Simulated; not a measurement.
# CH7HfNO3: one molecule under many settings

Aim: run CH7HfNO3 under a spread of inputs, and see what each costs and gives.

Method: the settings change from run to run; program: unnamed code, Gaussian basis.

## (1) The molecule

The structure was relaxed beforehand with PBE0-D4 in a triple-zeta def2 set. Hf takes a core potential in def2 sets; no spin-orbit term is included.

SMILES `C[NH][Hf]([OH])([OH])[OH]`, 13 atoms, charge 0, spin multiplicity 1.

Atoms are counted from 1 here; the program's logs count them from 0.

Bond lengths: C1–N2 1.448 Å, C1–H7 1.094 Å, C1–H8 1.098 Å, C1–H9 1.097 Å, N2–Hf3 2.037 Å, N2–H10 1.012 Å, Hf3–O4 1.947 Å, Hf3–O5 1.938 Å, Hf3–O6 1.939 Å, O4–H11 0.952 Å, O5–H12 0.951 Å, O6–H13 0.951 Å. Angles: N2–C1–H7 110.0°, N2–C1–H8 112.7°, N2–C1–H9 112.4°, H7–C1–H8 107.1°, H7–C1–H9 106.7°, H8–C1–H9 107.7°, C1–N2–Hf3 128.7°, C1–N2–H10 111.3°, Hf3–N2–H10 120.0°, N2–Hf3–O4 110.9°, N2–Hf3–O5 106.1°, N2–Hf3–O6 106.5°, O4–Hf3–O5 109.2°, O4–Hf3–O6 108.4°, O5–Hf3–O6 115.7°, Hf3–O4–H11 146.6°, Hf3–O5–H12 155.0°, Hf3–O6–H13 156.3°.

## (2) PBE/def2-TZVPD

Set apart from the defaults: coordinates scaled by 1.05, D3(BJ) dispersion, high accuracy, the search for lower states set to light.

Contents of in.yaml:

```yaml
crystal:
  periodic: [false, false, false]
  atoms:
    - {symbol: C, position_ang: [1.209535, -1.487216, 1.140359]}
    - {symbol: N, position_ang: [0.987931, -0.652242, -0.110265]}
    - {symbol: Hf, position_ang: [-0.558078, 0.769759, -0.510926]}
    - {symbol: O, position_ang: [-2.227174, -0.156184, -1.242818]}
    - {symbol: O, position_ang: [0.186007, 2.025308, -1.929125]}
    - {symbol: O, position_ang: [-1.029504, 1.630594, 1.273266]}
    - {symbol: H, position_ang: [0.411797, -1.235408, 1.927131]}
    - {symbol: H, position_ang: [1.138435, -2.619553, 0.936815]}
    - {symbol: H, position_ang: [2.232754, -1.283211, 1.629128]}
    - {symbol: H, position_ang: [1.750221, -0.825324, -0.829615]}
    - {symbol: H, position_ang: [-2.649803, -1.019036, -1.519395]}
    - {symbol: H, position_ang: [0.123714, 2.683844, -2.677390]}
    - {symbol: H, position_ang: [-1.575836, 2.168668, 1.912835]}
basis:
  gaussian: {orbitals: def2-TZVPD}
hamiltonian: {xc: {name: PBE}, dispersion: d3bj}
accuracy: high
scf: {lower_state_search: light}
output: {forces: true}
```

Run with:

```bash
$ dft run in.yaml --threads 4 --pin off --events-out ev --progress --plain --max-ram 11315MiB
```

Output, cut to the lines that bear on the results:

```text
Functional definition: PBE
  name "PBE"
  cite "Perdew, Burke & Ernzerhof, Phys. Rev. Lett. 77, 3865 (1996) doi:10.1103/PhysRevLett.77.3865"
  parent pbe
[...]
5060 factors; integrals over basis functions are off by at most 1.2e-6 eV
[...]
mean field -10089.41832207 eV, -370.7792844828 hartree, gradient 3.5e-8 eV, S^2 0.000000; 0 other end points of the search recorded, 0 dependent functions left out
[...]
reference -10089.41832910 eV, -370.7792847411 hartree; 28, 28 occupied and 272, 272 virtual orbitals, 5060 factors
Total energy: -10089.63958344 eV, -370.7874156881 hartree
Atom 0 at     1.209535    -1.487216     1.140359 Å, force    -0.044441     0.077575    -0.018247 eV/Å
Atom 1 at     0.987931    -0.652242    -0.110265 Å, force     0.055315    -0.000979     0.084916 eV/Å
Atom 2 at    -0.558078     0.769759    -0.510926 Å, force    -0.117404    -0.028674    -0.036377 eV/Å
Atom 3 at    -2.227174    -0.156184    -1.242818 Å, force     0.661295    -0.409544     0.180680 eV/Å
Atom 4 at     0.186007     2.025308    -1.929125 Å, force    -0.611043    -0.131234     0.121465 eV/Å
Atom 5 at    -1.029504     1.630594     1.273266 Å, force    -0.322445     0.011518    -0.503758 eV/Å
Atom 6 at     0.411797    -1.235408     1.927131 Å, force     0.909918    -0.231038    -1.008081 eV/Å
Atom 7 at     1.138435    -2.619553     0.936815 Å, force     0.071886     1.340401     0.152335 eV/Å
Atom 8 at     2.232754    -1.283211     1.629128 Å, force    -1.175599    -0.189773    -0.636072 eV/Å
Atom 9 at     1.750221    -0.825324    -0.829615 Å, force    -1.060541     0.200923     1.079769 eV/Å
Atom 10 at    -2.649803    -1.019036    -1.519395 Å, force     0.827523     1.340467     0.490918 eV/Å
Atom 11 at     0.123714     2.683844    -2.677390 Å, force    -0.024222    -1.103517     1.251762 eV/Å
Atom 12 at    -1.575836     2.168668     1.912835 Å, force     0.829757    -0.876126    -1.159310 eV/Å
Dipole moment:    -0.040743    -0.059385    -0.053737 e Å
```

Run time: 26 s. Hardware: 4 threads of Arm Neoverse V2, shared host; peak memory 2.6 GiB.

Largest force 1.673 eV/Å, dipole 0.43 D.

## (3) B97/def2-TZVPP

Set apart from the defaults: coordinates scaled by 1.05, a point charge of 2.00 e beside it.

in.yaml: that of step 2 with these lines changed.

```diff
@@ -17,6 +17,4 @@
 basis:
-  gaussian: {orbitals: def2-TZVPD}
-hamiltonian: {xc: {name: PBE}, dispersion: d3bj}
-accuracy: high
-scf: {lower_state_search: light}
+  gaussian: {orbitals: def2-TZVPP, point_charges: [{charge: 2.00, position_ang: [4.837, 0.274, -0.445]}]}
+hamiltonian: {xc: {name: B97}}
 output: {forces: true}
```

Launched as before.

Output, cut to the lines that bear on the results:

```text
Functional definition: B97
  name "B97"
  cite "Becke, J. Chem. Phys. 107, 8554 (1997) doi:10.1063/1.475007"
[...]
      + integral(e_c_pw_opposite_spin*poly(b97_u_opposite, cos0, cos1, cos2))
1559 factors; their error is unknown
[...]
mean field -10096.37874928 eV, -371.0350754647 hartree, gradient 1.2e-5 eV, S^2 0.000000; 0 other end points of the search recorded, 0 dependent functions left out
[...]
reference -10096.37878371 eV, -371.0350767301 hartree; 28, 28 occupied and 281, 281 virtual orbitals, 1559 factors
Total energy: -10096.37878371 eV, -371.0350767301 hartree
Atom 0 at     1.209535    -1.487216     1.140359 Å, force    -0.240530    -0.344820     0.029462 eV/Å
Atom 1 at     0.987931    -0.652242    -0.110265 Å, force     1.560776     0.092780     0.172951 eV/Å
Atom 2 at    -0.558078     0.769759    -0.510926 Å, force    -2.427986     0.651374    -0.181398 eV/Å
Atom 3 at    -2.227174    -0.156184    -1.242818 Å, force     1.464914    -0.509984     0.391744 eV/Å
Atom 4 at     0.186007     2.025308    -1.929125 Å, force    -0.192741    -0.075593     0.051577 eV/Å
Atom 5 at    -1.029504     1.630594     1.273266 Å, force    -0.091351    -0.056615    -0.844288 eV/Å
Atom 6 at     0.411797    -1.235408     1.927131 Å, force     1.185556    -0.260608    -1.168365 eV/Å
Atom 7 at     1.138435    -2.619553     0.936815 Å, force     0.116985     1.620377     0.228537 eV/Å
Atom 8 at     2.232754    -1.283211     1.629128 Å, force    -1.155389    -0.229491    -0.455693 eV/Å
Atom 9 at     1.750221    -0.825324    -0.829615 Å, force    -1.426918    -0.141580     0.912117 eV/Å
Atom 10 at    -2.649803    -1.019036    -1.519395 Å, force     0.896323     1.769193     0.594860 eV/Å
Atom 11 at     0.123714     2.683844    -2.677390 Å, force    -0.141463    -1.387610     1.587724 eV/Å
Atom 12 at    -1.575836     2.168668     1.912835 Å, force     1.003809    -1.117943    -1.434060 eV/Å
Dipole moment:    -0.883971    -0.021918    -0.007931 e Å
```

Run time: 12 s. Hardware: 4 threads of Arm Neoverse V2, shared host; peak memory 1 GiB.

Largest force 2.520 eV/Å, dipole 4.25 D.

## (4) BLYP/x2c-TZVPPall

Set apart from the defaults: atoms shaken by 0.08 Å, a point charge of 2.00 e beside it, the search for lower states set to off.

Contents of in.yaml:

```yaml
crystal:
  periodic: [false, false, false]
  atoms:
    - {symbol: C, position_ang: [1.037142, -1.310777, 1.145805]}
    - {symbol: N, position_ang: [1.020050, -0.527968, 0.021329]}
    - {symbol: Hf, position_ang: [-0.461683, 0.801171, -0.573064]}
    - {symbol: O, position_ang: [-2.036838, -0.118679, -1.279470]}
    - {symbol: O, position_ang: [0.218728, 2.049511, -1.770639]}
    - {symbol: O, position_ang: [-0.969085, 1.621449, 1.239989]}
    - {symbol: H, position_ang: [0.477853, -1.304431, 1.720583]}
    - {symbol: H, position_ang: [1.049320, -2.452021, 0.888818]}
    - {symbol: H, position_ang: [2.050401, -1.229956, 1.531157]}
    - {symbol: H, position_ang: [1.626498, -0.793529, -0.837257]}
    - {symbol: H, position_ang: [-2.505126, -0.981443, -1.409635]}
    - {symbol: H, position_ang: [0.086040, 2.453692, -2.464995]}
    - {symbol: H, position_ang: [-1.610268, 1.930033, 1.799442]}
basis:
  gaussian: {orbitals: x2c-TZVPPall, point_charges: [{charge: 2.00, position_ang: [5.837, -0.418, -0.590]}]}
hamiltonian: {xc: {name: BLYP}}
scf: {lower_state_search: off}
output: {forces: true}
```

Same command.

Output, cut to the lines that bear on the results:

```text
Functional definition: BLYP
  name "BLYP"
  cite "Becke, Phys. Rev. A 38, 3098 (1988) doi:10.1103/PhysRevA.38.3098"
  cite "Lee, Yang & Parr, Phys. Rev. B 37, 785 (1988) doi:10.1103/PhysRevB.37.785"
[...]
1996 factors; their error is unknown
[...]
mean field -419174.93016374 eV, -15404.3945565451 hartree, gradient 8.4e-6 eV, S^2 0.000000; 0 other end points of the search recorded, 0 dependent functions left out
[...]
reference -419174.93064940 eV, -15404.3945743927 hartree; 58, 58 occupied and 292, 292 virtual orbitals, 1996 factors
Total energy: -419174.93064940 eV, -15404.3945743927 hartree
Relativity: scalar
Atom 0 at     1.037142    -1.310777     1.145805 Å, force    18.316268    -5.426249   -15.687531 eV/Å
Atom 1 at     1.020050    -0.527968     0.021329 Å, force    -0.191144     2.561192    -4.753845 eV/Å
[...]
Atom 5 at    -0.969085     1.621449     1.239989 Å, force     3.417881    -2.075408    -4.060525 eV/Å
Atom 6 at     0.477853    -1.304431     1.720583 Å, force   -16.748500     1.713054    16.650400 eV/Å
Atom 7 at     1.049320    -2.452021     0.888818 Å, force    -0.210355     1.017315     0.063423 eV/Å
Atom 8 at     2.050401    -1.229956     1.531157 Å, force     0.472684     0.013661     1.426022 eV/Å
Atom 9 at     1.626498    -0.793529    -0.837257 Å, force    -1.016815    -0.146096     1.983895 eV/Å
Atom 10 at    -2.505126    -0.981443    -1.409635 Å, force     0.467942     1.060725     0.132844 eV/Å
Atom 11 at     0.086040     2.453692    -2.464995 Å, force    -2.049555     6.743647   -11.225128 eV/Å
Atom 12 at    -1.610268     1.930033     1.799442 Å, force    -2.712598     1.267347     2.168893 eV/Å
Dipole moment:    -0.744953    -0.116865    -0.325769 e Å
Checks for a lower state left out: stability, starts, cluster_reference, orbital_swaps, neighbouring_geometries, increment
```

Run time: 6 s. Hardware: 4 threads of Arm Neoverse V2, shared host; peak memory 0.75 GiB.

Largest force 24.719 eV/Å, dipole 3.95 D.

## (5) HF/def2-SVPD

Set apart from the defaults: multiplicity 3, atoms shaken by 0.15 Å, high accuracy.

Contents of in.yaml:

```yaml
crystal:
  periodic: [false, false, false]
  atoms:
    - {symbol: C, position_ang: [1.401996, -1.246777, 1.067340]}
    - {symbol: N, position_ang: [0.822000, -0.905520, -0.145768]}
    - {symbol: Hf, position_ang: [-0.593521, 0.657454, -0.695112]}
    - {symbol: O, position_ang: [-2.363631, 0.015194, -1.257988]}
    - {symbol: O, position_ang: [0.185312, 1.990251, -1.768272]}
    - {symbol: O, position_ang: [-1.062667, 1.565277, 1.269668]}
    - {symbol: H, position_ang: [0.686181, -1.508390, 2.125852]}
    - {symbol: H, position_ang: [0.982048, -2.613465, 0.601410]}
    - {symbol: H, position_ang: [2.062191, -1.101624, 1.592287]}
    - {symbol: H, position_ang: [1.626435, -0.674260, -0.667148]}
    - {symbol: H, position_ang: [-2.539823, -0.851748, -1.276982]}
    - {symbol: H, position_ang: [0.022980, 2.568074, -2.585564]}
    - {symbol: H, position_ang: [-1.547727, 2.012408, 1.726693]}
basis:
  gaussian: {orbitals: def2-SVPD}
magnetization: {spin_polarized: true, initial_magnetization: 2}
hamiltonian: {xc: {name: HF}}
accuracy: high
output: {forces: true}
```

The command is unchanged.

Output, cut to the lines that bear on the results:

```text
Functional definition: HF
  name "HF"
  cite "Fock, Z. Phys. 61, 126 (1930) doi:10.1007/BF01340294"
  parent pbe
[...]
4076 factors; integrals over basis functions are off by at most 3.4e-9 eV
[...]
mean field -10015.57541266 eV, -368.0656076146 hartree, gradient 3.3e-8 eV, S^2 2.017142; 6 other end points of the search recorded, 0 dependent functions left out
[...]
reference -10015.57541266 eV, -368.0656076146 hartree; 29, 27 occupied and 171, 173 virtual orbitals, 4076 factors
Total energy: -10015.57541266 eV, -368.0656076146 hartree
Atom 0 at     1.401996    -1.246777     1.067340 Å, force   -16.544650    -0.716457    -2.664602 eV/Å
Atom 1 at     0.822000    -0.905520    -0.145768 Å, force     0.831732     1.112261     1.046766 eV/Å
Atom 2 at    -0.593521     0.657454    -0.695112 Å, force    -1.735262    -0.008852     6.501317 eV/Å
Atom 3 at    -2.363631     0.015194    -1.257988 Å, force     1.733970     3.986528    -0.281077 eV/Å
Atom 4 at     0.185312     1.990251    -1.768272 Å, force    -0.019219     2.996487    -4.469814 eV/Å
Atom 5 at    -1.062667     1.565277     1.269668 Å, force     9.632405    -9.455879   -11.440875 eV/Å
Atom 6 at     0.686181    -1.508390     2.125852 Å, force     0.877343     0.404205    -3.871457 eV/Å
Atom 7 at     0.982048    -2.613465     0.601410 Å, force    -1.466424    -4.121043    -1.539134 eV/Å
Atom 8 at     2.062191    -1.101624     1.592287 Å, force    15.088998     4.121047     7.670936 eV/Å
Atom 9 at     1.626435    -0.674260    -0.667148 Å, force     0.964329     0.089364    -1.525424 eV/Å
Atom 10 at    -2.539823    -0.851748    -1.276982 Å, force    -1.495340    -4.410214    -0.219902 eV/Å
Atom 11 at     0.022980     2.568074    -2.585564 Å, force     0.774044    -1.894176     2.914356 eV/Å
Atom 12 at    -1.547727     2.012408     1.726693 Å, force    -8.641927     7.896730     7.878911 eV/Å
Dipole moment:     0.084659     0.510936    -0.841594 e Å
```

Wall time 40 s (4 threads of Arm Neoverse V2, shared host); peak memory 1.4 GiB.

Largest force 17.694 eV/Å, dipole 4.75 D, ⟨S²⟩ 2.017.

(Continued in part 2 of 2.)
